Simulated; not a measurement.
# TeAs (Fm-3m): notebook

One crystal, TeAs, is run at these levels: r2SCAN; tasks: relaxation of cell and atoms.

Everything below comes from runs of the program. Logs are shortened: lines on timing, memory, paths and dates and some standing lists are left out, and cuts for length are marked.

### Step 1. The structure

It takes space group Fm-3m (No. 225, cubic). The conventional cell has a = 5.935 Å, b = 5.935 Å, c = 5.935 Å, α = 90.00°, β = 90.00°, γ = 90.00°. Te (site symmetry m-3m) has 6 As at 2.97 Å as nearest neighbours. Around As (site symmetry m-3m) lie 6 Te at 2.97 Å.

The cell comes from a database or a generator and needn't be the stable form of this composition.

### Step 2. Relaxation of cell and atoms, r2SCAN

input.yaml

```yaml
crystal:
  lattice:
    - [0.0, 2.967667, 2.967667]
    - [2.967667, 0.0, 2.967667]
    - [2.967667, 2.967667, 0.0]
  atoms:
    - { symbol: Te, position: [0.5, 0.5, 0.5] }
    - { symbol: As, position: [0.0, 0.0, 0.0] }
hamiltonian:
  xc: r2scan
  pseudopotentials: { kind: paw }
kpoints:
  mp_grid: { grid: [8, 8, 8] }
scf:
  occupations: { method: fermi_dirac, width: 0.05 }
output:
  forces: true
  stress: true
  eigenvalues: true
relax:
  f_tol: 0.01
  max_steps: 40
  cell: { stress_tol: 0.05 }
```

Potentials or basis: built-in PAW.

Started as:

```sh
> dft run input.yaml --threads 2 --pin off --max-ram 5632MiB --backend cpu --events-out ev --progress --plain --runs-dir out
```

The log of the run:

```text
Warning: RAYON_NUM_THREADS=2 ignored (pool sized by the plan → 2); use --threads N
Engine: dft, x86_64-unknown-linux-gnu
Pseudopotentials: kind: paw
Pseudopotential: Te, paw, valence charge 16, recommended cutoff 500 eV (meta_gga), Te.paw
Pseudopotential: As, paw, valence charge 15, recommended cutoff 500 eV (meta_gga), As.paw
Functional definition: r2SCAN
  parameter k0 = 0.174
  parameter k1 = 0.065
  parameter a1 = 4.9479
  exchange = r2scan_x(k0 = k0, k1 = k1, a1 = a1)
  correlation = r2scan_c
Crystal: 2 atoms, lattice volume = 52.273 Å³
Basis set: ecut = 500 eV, 1363 PW (Γ), exchange–correlation on 128×128×128 points (64 copies of the dense FFT grid, shifted against one another)
Bands: 20, of which v1, the nominal top of the filled ones, is band 16 counted from 1 (15 counted from 0)
Symmetry: 48 space group operations
Space group: Fm-3m (ITA 225), of the structure as read, at distance tolerance 3.7e-5 Å
k-points: 29 of 512
Non-local potential: Te, projectors of the file, l = 0: 2, l = 1: 2, l = 2: 2, l = 3: 2
Non-local potential: As, projectors of the file, l = 0: 2, l = 1: 2, l = 2: 3, l = 3: 1
PAW form: soft (Blöchl's): semilocal exchange-correlation on the pseudo side does not see the compensation charge
PAW frozen core: Te, regenerated for the run's functional (the file was generated under x = pbe(κ = 0.804, μ = 0.2195149727645171), c = pbe(β = 0.06672455060314922))
PAW frozen core: As, regenerated for the run's functional (the file was generated under x = pbe(κ = 0.804, μ = 0.2195149727645171), c = pbe(β = 0.06672455060314922))
PAW one-centre angular grid: Te, 590 points (default); XC on 160 Gauss nodes
PAW one-centre angular grid: As, 590 points (default); XC on 160 Gauss nodes
Initial density: superposition of atomic densities (neutral atoms: chi_scale 0, normalization atom), corrected by the library's trained network
Initial wavefunctions: pseudopotential atomic-orbital guess
Functional: x = r2scan, c = r2scan; τ floored in thin density (d = 2e-4 eV/Å³)
SCF iter   1: F=—  HF=-11859.096966 eV  |F-HF|=—  |Δ(HF+E_count)|=         —  Δρ=4.23e-3  dr2=1.90e-2  dr2_τ=7.28e-4  ethr=1.77e-3  ⟨swp⟩=5.9  Hψ=2814  notcnv=0
preconditioner: auto → none  [insulator: Δε(μ)=0.151 eV  Ē_g=10.646 eV  σ=0.050 eV  W_gap=0.64  n_scr=14 (ndim 8)  ℏωp=17.0 eV  f_vac=0.009  D(μ)=1.10/eV (n_scr^D=8)  ε∞_Penn≈3.6]
SCF iter   2: F=—  HF=-11859.103578 eV  |F-HF|=—  |Δ(HF+E_count)|=   6.61e-3  Δρ=2.21e-3  dr2=4.05e-3  dr2_τ=1.36e-4  ethr=6.13e-5  ⟨swp⟩=2.8  Hψ=1289  notcnv=0  defer=10
SCF iter   3: F=—  HF=-11859.102707 eV  |F-HF|=—  |Δ(HF+E_count)|=   8.71e-4  Δρ=1.03e-3  dr2=3.73e-4  dr2_τ=9.30e-6  ethr=1.31e-5  ⟨swp⟩=2.1  Hψ=797  notcnv=0  defer=10
SCF iter   4: F=—  HF=-11859.102984 eV  |F-HF|=—  |Δ(HF+E_count)|=   2.78e-4  Δρ=1.05e-4  dr2=3.87e-6  dr2_τ=2.99e-7  ethr=1.20e-6  ⟨swp⟩=2.0  Hψ=730  notcnv=0  defer=10
SCF iter   5: F=—  HF=-11859.102985 eV  |F-HF|=—  |Δ(HF+E_count)|=   3.35e-7  Δρ=2.52e-5  dr2=3.12e-7  dr2_τ=1.42e-8  ethr=1.25e-8  ⟨swp⟩=2.0  Hψ=878  notcnv=0  defer=10
SCF iter   6: F=-11859.102985 eV  HF=-11859.102985 eV  |F-HF|=9.61e-9  |Δ(HF+E_count)|=   1.65e-8  Δρ=4.87e-6  dr2=1.15e-8  dr2_τ=4.25e-10  ethr=3.23e-10  ⟨swp⟩=7.3  Hψ=2500  notcnv=0
SCF 1 converged in 6 iterations: F = -11859.102985 eV  dr2 = 1.15e-8
relax step   1: F+E_penalty+E_count = -11859.10298470 eV  Δ(F+E_penalty+E_count) = +0.000e0 eV  max|allowed force component| = 2.206e-29 eV/Å  Δτ_max = 0.0000 Å  P = -0.984 GPa  Ω = 52.273 Å³  (6 SCF iters, dr2 threshold 1.00e-7 eV, accepted)
Crystal: 2 atoms, lattice volume = 50.873 Å³
Basis set: ecut = 500 eV, 1291 PW (Γ), exchange–correlation on 128×128×128 points (64 copies of the dense FFT grid, shifted against one another)
Initial density: handed on by an earlier stage of this run
Initial wavefunctions: those handed on with the density
iter 1 solved again at ethr=2.20e-6 eV; its pass at ethr=3.10e-3 eV (dr2=6.82e-4 eV) is discarded
SCF iter   1: F=—  HF=-11859.097524 eV  |F-HF|=—  |Δ(HF+E_count)|=         —  Δρ=8.29e-4  dr2=6.87e-4  dr2_τ=1.82e-3  ethr=2.20e-6  ⟨swp⟩=2.0  Hψ=3488  notcnv=0
preconditioner: auto → Kerker (q_TF=auto, 2.512 Å⁻¹)  [metal: Δε(μ)=0.097 eV  Ē_g=10.788 eV  σ=0.050 eV  W_gap=0.45  n_scr=14 (ndim 8)  ℏωp=17.3 eV  f_vac=0.007  D(μ)=1.22/eV (n_scr^D=8)]
SCF iter   2: F=—  HF=-11859.104025 eV  |F-HF|=—  |Δ(HF+E_count)|=   6.50e-3  Δρ=6.65e-4  dr2=3.85e-4  dr2_τ=1.72e-6  ethr=2.20e-6  ⟨swp⟩=2.1  Hψ=879  notcnv=0
SCF iter   3: F=—  HF=-11859.104024 eV  |F-HF|=—  |Δ(HF+E_count)|=   1.21e-6  Δρ=2.24e-4  dr2=4.28e-5  dr2_τ=4.69e-7  ethr=1.24e-6  ⟨swp⟩=2.0  Hψ=818  notcnv=0
SCF iter   4: F=—  HF=-11859.104007 eV  |F-HF|=—  |Δ(HF+E_count)|=   1.66e-5  Δρ=1.21e-4  dr2=1.18e-5  dr2_τ=8.64e-8  ethr=1.38e-7  ⟨swp⟩=2.0  Hψ=886  notcnv=0
SCF iter   5: F=—  HF=-11859.104007 eV  |F-HF|=—  |Δ(HF+E_count)|=   1.46e-7  Δρ=5.50e-5  dr2=2.56e-6  dr2_τ=2.50e-8  ethr=3.81e-8  ⟨swp⟩=2.0  Hψ=725  notcnv=0
SCF iter   6: F=—  HF=-11859.104007 eV  |F-HF|=—  |Δ(HF+E_count)|=   1.18e-7  Δρ=1.97e-5  dr2=2.72e-7  dr2_τ=3.15e-9  ethr=8.26e-9  ⟨swp⟩=2.4  Hψ=712  notcnv=0
SCF iter   7: F=-11859.104008 eV  HF=-11859.104008 eV  |F-HF|=9.56e-9  |Δ(HF+E_count)|=   7.66e-8  Δρ=5.29e-6  dr2=9.42e-9  dr2_τ=2.78e-10  ethr=6.45e-10  ⟨swp⟩=5.2  Hψ=2316  notcnv=0
SCF 2 converged in 7 iterations: F = -11859.104008 eV  dr2 = 9.42e-9
relax step   2: F+E_penalty+E_count = -11859.10400754 eV  Δ(F+E_penalty+E_count) = -1.023e-3 eV  max|allowed force component| = 9.713e-30 eV/Å  Δτ_max = 0.0000 Å  P = +0.828 GPa  Ω = 50.873 Å³  energy of the carried Pulay correction = +1.555e-4 eV  (7 SCF iters, dr2 threshold 2.00e-7 eV, accepted)
Crystal: 2 atoms, lattice volume = 51.503 Å³
iter 1 solved again at ethr=5.33e-7 eV; its pass at ethr=3.10e-3 eV (dr2=1.65e-4 eV) is discarded
SCF iter   1: F=—  HF=-11859.104031 eV  |F-HF|=—  |Δ(HF+E_count)|=         —  Δρ=3.73e-4  dr2=1.42e-4  dr2_τ=3.82e-4  ethr=5.33e-7  ⟨swp⟩=2.9  Hψ=3368  notcnv=0
preconditioner: auto → LDOS  [metal: Δε(μ)=0.109 eV  Ē_g=10.702 eV  σ=0.050 eV  W_gap=0.50  n_scr=14 (ndim 8)  ℏωp=17.2 eV  f_vac=0.011  D(μ)=1.22/eV (n_scr^D=8)  β→1.0]
SCF iter   2: F=—  HF=-11859.105505 eV  |F-HF|=—  |Δ(HF+E_count)|=   1.47e-3  Δρ=1.67e-4  dr2=1.73e-5  dr2_τ=4.18e-7  ethr=4.58e-7  ⟨swp⟩=2.0  Hψ=890  notcnv=0
SCF iter   3: F=—  HF=-11859.105516 eV  |F-HF|=—  |Δ(HF+E_count)|=   1.12e-5  Δρ=6.92e-5  dr2=2.63e-6  dr2_τ=2.97e-8  ethr=5.58e-8  ⟨swp⟩=2.0  Hψ=1023  notcnv=0
SCF iter   4: F=—  HF=-11859.105510 eV  |F-HF|=—  |Δ(HF+E_count)|=   6.12e-6  Δρ=2.11e-5  dr2=3.65e-7  dr2_τ=4.18e-9  ethr=8.50e-9  ⟨swp⟩=2.0  Hψ=1033  notcnv=0
SCF iter   5: F=-11859.105510 eV  HF=-11859.105510 eV  |F-HF|=1.58e-8  |Δ(HF+E_count)|=  1.93e-10  Δρ=7.29e-6  dr2=2.84e-8  dr2_τ=6.98e-10  ethr=6.45e-10  ⟨swp⟩=6.0  Hψ=2441  notcnv=0
SCF 3 converged in 5 iterations: F = -11859.105510 eV  dr2 = 2.84e-8
relax step   3: F+E_penalty+E_count = -11859.10551007 eV  Δ(F+E_penalty+E_count) = -1.503e-3 eV  max|allowed force component| = 5.489e-30 eV/Å  Δτ_max = 0.0000 Å  P = -0.020 GPa  Ω = 51.503 Å³  energy of the carried Pulay correction = +8.495e-5 eV  (5 SCF iters, dr2 threshold 2.00e-7 eV, accepted)
Initial wavefunctions: pseudopotential atomic-orbital guess (no wavefunctions were taken with the density)
iter 1 solved again at ethr=3.33e-8 eV; its pass at ethr=3.10e-3 eV (dr2=1.03e-5 eV) is discarded
SCF iter   1: F=—  HF=-11859.105437 eV  |F-HF|=—  |Δ(HF+E_count)|=         —  Δρ=1.02e-5  dr2=3.23e-8  dr2_τ=2.13e-8  ethr=3.33e-8  ⟨swp⟩=3.3  Hψ=4404  notcnv=0
preconditioner: auto → LDOS  [insulator: Δε(μ)=0.113 eV  Ē_g=10.710 eV  σ=0.050 eV  W_gap=0.51  n_scr=14 (ndim 8)  ℏωp=17.2 eV  f_vac=0.010  D(μ)=1.21/eV (n_scr^D=8)  ε∞_Penn≈3.6  β→1.0]
SCF iter   2: F=—  HF=-11859.105436 eV  |F-HF|=—  |Δ(HF+E_count)|=   1.27e-6  Δρ=3.18e-6  dr2=7.29e-9  dr2_τ=9.04e-11  ethr=1.04e-10  ⟨swp⟩=2.1  Hψ=1034  notcnv=0
SCF iter   3: F=—  HF=-11859.105436 eV  |F-HF|=—  |Δ(HF+E_count)|=   1.27e-9  Δρ=1.13e-6  dr2=5.43e-10  dr2_τ=1.26e-11  ethr=2.35e-11  ⟨swp⟩=2.0  Hψ=1034  notcnv=0
SCF iter   4: F=—  HF=-11859.105436 eV  |F-HF|=—  |Δ(HF+E_count)|=  3.00e-10  Δρ=3.81e-7  dr2=6.02e-11  dr2_τ=2.13e-12  ethr=1.75e-12  ⟨swp⟩=2.0  Hψ=1032  notcnv=0
SCF iter   5: F=-11859.105436 eV  HF=-11859.105436 eV  |F-HF|=1.82e-12  |Δ(HF+E_count)|=  6.55e-11  Δρ=7.35e-8  dr2=2.08e-12  dr2_τ=7.72e-14  ethr=1.00e-12  ⟨swp⟩=6.5  Hψ=2552  notcnv=0
SCF 4 converged in 5 iterations: F = -11859.105436 eV  dr2 = 2.08e-12
relax step   4: F+E_penalty+E_count = -11859.10543609 eV  Δ(F+E_penalty+E_count) = +7.398e-5 eV  max|allowed force component| = 1.118e-30 eV/Å  Δτ_max = 0.0000 Å  P = -0.020 GPa  Ω = 51.503 Å³  stress off target by 2.05e-2 GPa  SCF on the basis re-selected at this cell (its energy is not comparable with the rows above)  (5 SCF iters)
basis re-selected at this cell: Δ(F+E_penalty+E_count) = +7.398e-5 eV, ΔP = -0.001 GPa vs the last step (what re-selecting the basis moved, of the pressure what is left beyond the Pulay correction that the steps carried, after the strain that the cell walked since its last selection, with what the two solves' SCF thresholds leave and, on support functions, any second-order correction that the steps lacked; it is no measure of the basis error at this ecutwfc). This SCF's stress stands 2.05e-2 GPa from its target on what of the cell is left free (relax.cell.stress_tol is 5.00e-2 GPa) and its largest allowed force component is 1.12e-30 eV/Å (relax.f_tol is 1.00e-2 eV/Å): within both
SCF converged after 5 iterations
Free energy (F): -11859.105436 eV
Harris-Foulkes:  -11859.105436 eV  (|F-HF|=1.82e-12)
Internal energy: -11859.095777 eV  (E = F + TS)
E sigma→0 (E₀):  -11859.100606 eV
Entropy (-TS):   -0.009660 eV (-4.830 meV/atom)
Fermi energy:    10.538400 eV
--- Per-component energies (eV) ---
  E_band       = -495.691450
  E_kinetic    = 281.747046
  E_local      = -2778.620095  (includes V_loc(G=0)·N_el)
  E_nonlocal   = -981.165874
  E_hartree    = 1667.931622
  E_xc         = -188.928579
  E_vxc        = -195.806137  (∫ρ·V_xc dr)
  E_paw        = -6532.824161  (= ΣΔE_a)
  E_vpaw       = -169.082420  (= ΣTr[D̂ρ^β])
  E_aug_tail   = -0.000044  (compensation charges beyond the density's cutoff)
  E_vtau       = 11.372785  (kinetic-family band-sum trace: ∫τ·v_τ [+ j·A + Jᵃ·Aᵃ] dr)
  E_ewald      = -3326.063139
  E_core_change = -1.172552  (= ΣΔE_core)
  E_smearing   = -0.009660  (= −TS)
  E_closure    = -0.000000  (closes the sum)
  Σ components = -11859.105436   (vs F -11859.105436, Δ=0.00e0)
--- Forces (eV/Å), atoms counted from 1 ---
  atom   1  Te     0.00000000     0.00000000     0.00000000
  atom   2  As    -0.00000000     0.00000000    -0.00000000
  max |Σ_I F_I| component: 1.97e-30 eV/Å
--- Stress (GPa, compression-positive) ---
       -0.020455      -0.000000      -0.000000
       -0.000000      -0.020455       0.000000
       -0.000000       0.000000      -0.020455
  P = ⅓ Tr σ = -0.0205 GPa (-0.205 kbar)
--- Band table (eV; the first three rows and the last of 29) ---
  k-point 0: bands = ["-27.9221", "-27.9221", "-27.9221", "-27.9218", "-27.9218", "-26.3194", "-26.3194", "-26.3177", "-26.3177", "-26.3177", "-4.4300", "3.5060", "7.7055", "7.7055", "7.7055", "13.0194", "13.0194", "13.0194", "15.9162", "15.9162"]
  k-point 1: bands = ["-27.9219", "-27.9219", "-27.9219", "-27.9214", "-27.9214", "-26.3198", "-26.3198", "-26.3177", "-26.3176", "-26.3176", "-4.2471", "2.8478", "7.7516", "7.7516", "8.0545", "12.3187", "12.3187", "12.5214", "15.8647", "16.2800"]
  k-point 2: bands = ["-27.9217", "-27.9217", "-27.9216", "-27.9202", "-27.9202", "-26.3208", "-26.3208", "-26.3177", "-26.3176", "-26.3176", "-3.7041", "1.4338", "7.9214", "7.9214", "8.6228", "11.0521", "11.0521", "11.5404", "16.3766", "17.3334"]
  k-point 28: bands = ["-27.9215", "-27.9208", "-27.9208", "-27.9196", "-27.9186", "-26.3219", "-26.3212", "-26.3176", "-26.3176", "-26.3170", "-1.2606", "-0.6962", "4.5462", "4.5462", "9.3637", "9.9065", "15.6464", "15.6464", "16.4044", "16.4044"]
--- Relaxed structure (3 steps of the walk, 3 accepted, 1 SCFs on fresh bases) ---
  F+E_penalty+E_count = -11859.10543609 eV   max|allowed force component| = 1.118e-30 eV/Å   (the final SCF, on the basis selected at the relaxed cell)
  cell:  # Å, volume = 51.5031 Å³
    - [0.0, 2.9530298624719182, 2.9530298624719182]
    - [2.9530298624719187, -5.095372032895589e-34, 2.9530298624719182]
    - [2.9530298624719187, 2.9530298624719182, -1.0190744065791179e-34]
  atoms:
    - { symbol: Te, position: [0.5, 0.5, 0.5] }
    - { symbol: As, position: [-2.7040460070248956e-36, 5.070086262954185e-37, 3.549060384225324e-36] }
```

It took 9.8 s on 2 threads of AMD EPYC 7R43 (Zen 3), shared host; peak memory 0.55 GiB.

Results:

* Free energy: -11859.1054 eV
* Relaxed volume: 25.75 Å³/atom
* Relaxed cell: a = 4.176 Å, b = 4.176 Å, c = 4.176 Å, α = 60.00°, β = 60.00°, γ = 60.00°
* Space group after relaxing (to 0.05 Å): Fm-3m (No. 225)
* Energy gained by relaxing: 1.2 meV/atom
* Ionic steps: 4
* Pressure after relaxing: 0.0 GPa
* Band gap on the k mesh: none (metal or under the smearing width)

Step by step:
```csv
step,energy change (eV),largest force (eV/Å),volume (Å³)
1,0.0000,0.0000,52.27
2,-0.0010,0.0000,50.87
3,-0.0025,0.0000,51.50
4,-0.0025,0.0000,51.50
```

Final structure:
```xyz
2
Lattice="0.0000 2.9530 2.9530 2.9530 0.0000 2.9530 2.9530 2.9530 0.0000" Properties=species:S:1:pos:R:3 pbc="T T T"
Te    2.9530    2.9530    2.9530
As    0.0000    0.0000    0.0000
```

Caveat: the plane-wave basis is chosen anew once the cell has moved, so the energies of steps on either side of that aren't comparable; the PAW data sets come from PBE, with cores solved anew for the run's functional, which leaves a small shift of forces and pressure. The run has no spin-orbit coupling, so splittings on Te are missing.

### Step 3. Relaxation of cell and atoms, r2SCAN, target pressure 2 GPa, at which the enthalpy is minimised

Edit input.yaml of step 2 so:

```diff
@@ -19,2 +19,6 @@
   eigenvalues: true
+  write_density: true
+  write_potential: true
+  elf: true
+  volumetric_format: npy
 relax:
@@ -22,2 +26,2 @@
   max_steps: 40
-  cell: { stress_tol: 0.05 }
+  cell: { stress_tol: 0.05, p_target: 2.0 }
```

Potentials or basis: built-in PAW.

Started as:

```sh
> dft run input.yaml --threads 2 --pin off --max-ram 5632MiB --backend cpu --events-out ev --progress --plain --runs-dir out
```

Run time: 12 s. Hardware: 2 threads of AMD EPYC 7R43 (Zen 3), shared host; peak memory 0.57 GiB.

It converged, with:

| Item | Value |
| --- | --- |
| Free energy | -11859.0969 eV |
| Relaxed volume | 25.03 Å³/atom |
| Relaxed cell | a = 4.137 Å, b = 4.137 Å, c = 4.137 Å, α = 60.00°, β = 60.00°, γ = 60.00° |
| Space group after relaxing (to 0.05 Å) | Fm-3m (No. 225) |
| Energy change on relaxing (the enthalpy is what falls) | +3.1 meV/atom |
| Ionic steps | 5 |
| Pressure after relaxing | 2.0 GPa |
| Band gap on the k mesh | none (metal or under the smearing width) |

Step by step:
```csv
step,energy change (eV),largest force (eV/Å),volume (Å³)
1,0.0000,0.0000,52.27
2,0.0494,0.0000,48.11
3,0.0044,0.0000,50.19
4,0.0059,0.0000,50.07
5,0.0061,0.0000,50.07
```

Final structure:
```yaml
crystal:
  lattice:
    - [0.00000, 2.92537, 2.92537]
    - [2.92537, 0.00000, 2.92537]
    - [2.92537, 2.92537, 0.00000]
  atoms:
    - { symbol: Te, position: [0.50000, 0.50000, 0.50000] }
    - { symbol: As, position: [0.00000, 0.00000, 0.00000] }
```

Levels at points of the mesh, in eV from the Fermi level:
| k point | band 13 | band 14 | band 15 | band 16 | band 17 | band 18 |
| --- | --- | --- | --- | --- | --- | --- |
| (0.00, 0.00, 0.00) | -2.92 | -2.92 | -2.92 | 2.54 | 2.54 | 2.54 |
| (0.00, 0.00, -0.50) | -1.90 | -1.90 | -1.43 | -1.43 | -1.16 | -0.35 |
| (0.00, -0.50, -0.50) | -7.08 | -4.92 | -4.92 | 2.34 | 4.51 | 4.51 |

Caveat: the plane-wave basis is chosen anew once the cell has moved, so the energies of steps on either side of that aren't comparable; the PAW data sets come from PBE, with cores solved anew for the run's functional, which leaves a small shift of forces and pressure. The run has no spin-orbit coupling, so splittings on Te are missing.

### Step 4. Relaxation of cell and atoms, r2SCAN, target pressure 5 GPa, at which the enthalpy is minimised

Edit input.yaml of step 3 so:

```diff
@@ -19,6 +19,2 @@
   eigenvalues: true
-  write_density: true
-  write_potential: true
-  elf: true
-  volumetric_format: npy
 relax:
@@ -26,2 +22,2 @@
   max_steps: 40
-  cell: { stress_tol: 0.05, p_target: 2.0 }
+  cell: { stress_tol: 0.05, p_target: 5.0 }
```

Started as:

```sh
> dft run input.yaml --threads 2 --pin off --max-ram 5632MiB --backend cpu --events-out ev --progress --plain --runs-dir out
```

Wall time 13 s (2 threads of AMD EPYC 7R43 (Zen 3), shared host); peak memory 0.55 GiB.

The run converged. Its results:

* Free energy: -11859.0578 eV
* Relaxed volume: 24.12 Å³/atom
* Relaxed cell: a = 4.086 Å, b = 4.086 Å, c = 4.086 Å, α = 60.00°, β = 60.00°, γ = 60.00°
* Space group after relaxing (to 0.05 Å): Fm-3m (No. 225)
* Energy change on relaxing (the enthalpy is what falls): +22.6 meV/atom
* Ionic steps: 6
* Pressure after relaxing: 5.0 GPa
* Band gap on the k mesh: none (metal or under the smearing width)

The path:
```tsv
step	energy change (eV)	largest force (eV/Å)	volume (Å³)
1	0.0000	0.0000	52.27
2	0.2143	0.0000	44.99
3	0.0321	0.0000	48.70
4	0.0433	0.0000	48.30
5	0.0448	0.0000	48.25
6	0.0452	0.0000	48.25
```

Final structure:
```
CELL_PARAMETERS angstrom
0.00000 2.88947 2.88947
2.88947 0.00000 2.88947
2.88947 2.88947 0.00000
ATOMIC_POSITIONS crystal
Te 0.50000 0.50000 0.50000
As 0.00000 0.00000 0.00000
```

Levels at points of the mesh, in eV from the Fermi level:
```
             k point  band 12  band 13  band 14  band 15  band 16  band 17  band 18  band 19
  (0.00, 0.00, 0.00)    -6.68    -3.04    -3.04    -3.04     2.62     2.62     2.62     5.19
 (0.00, 0.00, -0.50)   -12.27    -2.00    -2.00    -1.55    -1.55    -1.13    -0.32     9.28
(0.00, -0.50, -0.50)    -9.88    -7.40    -5.14    -5.14     2.14     4.72     4.72     6.74
```

Caveat: the plane-wave basis is chosen anew once the cell has moved, so the energies of steps on either side of that aren't comparable; the PAW data sets come from PBE, with cores solved anew for the run's functional, which leaves a small shift of forces and pressure. The run has no spin-orbit coupling, so splittings on Te are missing.

### Step 5. The runs side by side

| cell | target pressure (GPa) | gap on the mesh (eV) | pressure (GPa) |
| --- | --- | --- | --- |
| relaxed | 0 | none | 0.0 |
| relaxed to 2 GPa | 2 | none | 2.0 |
| relaxed to 5 GPa | 5 | none | 5.0 |

Alike in all rows: task relaxation of cell and atoms; level r2SCAN; potentials or basis built-in PAW; no spin polarisation; k mesh 8 × 8 × 8; cutoff (eV) 500; smearing fermi-dirac 0.05 eV.

Caveats: the plane-wave basis is chosen anew once the cell has moved, so the energies of steps on either side of that aren't comparable; the PAW data sets come from PBE, with cores solved anew for the run's functional, which leaves a small shift of forces and pressure.

Absolute energies hang on the potentials; compare differences alone.
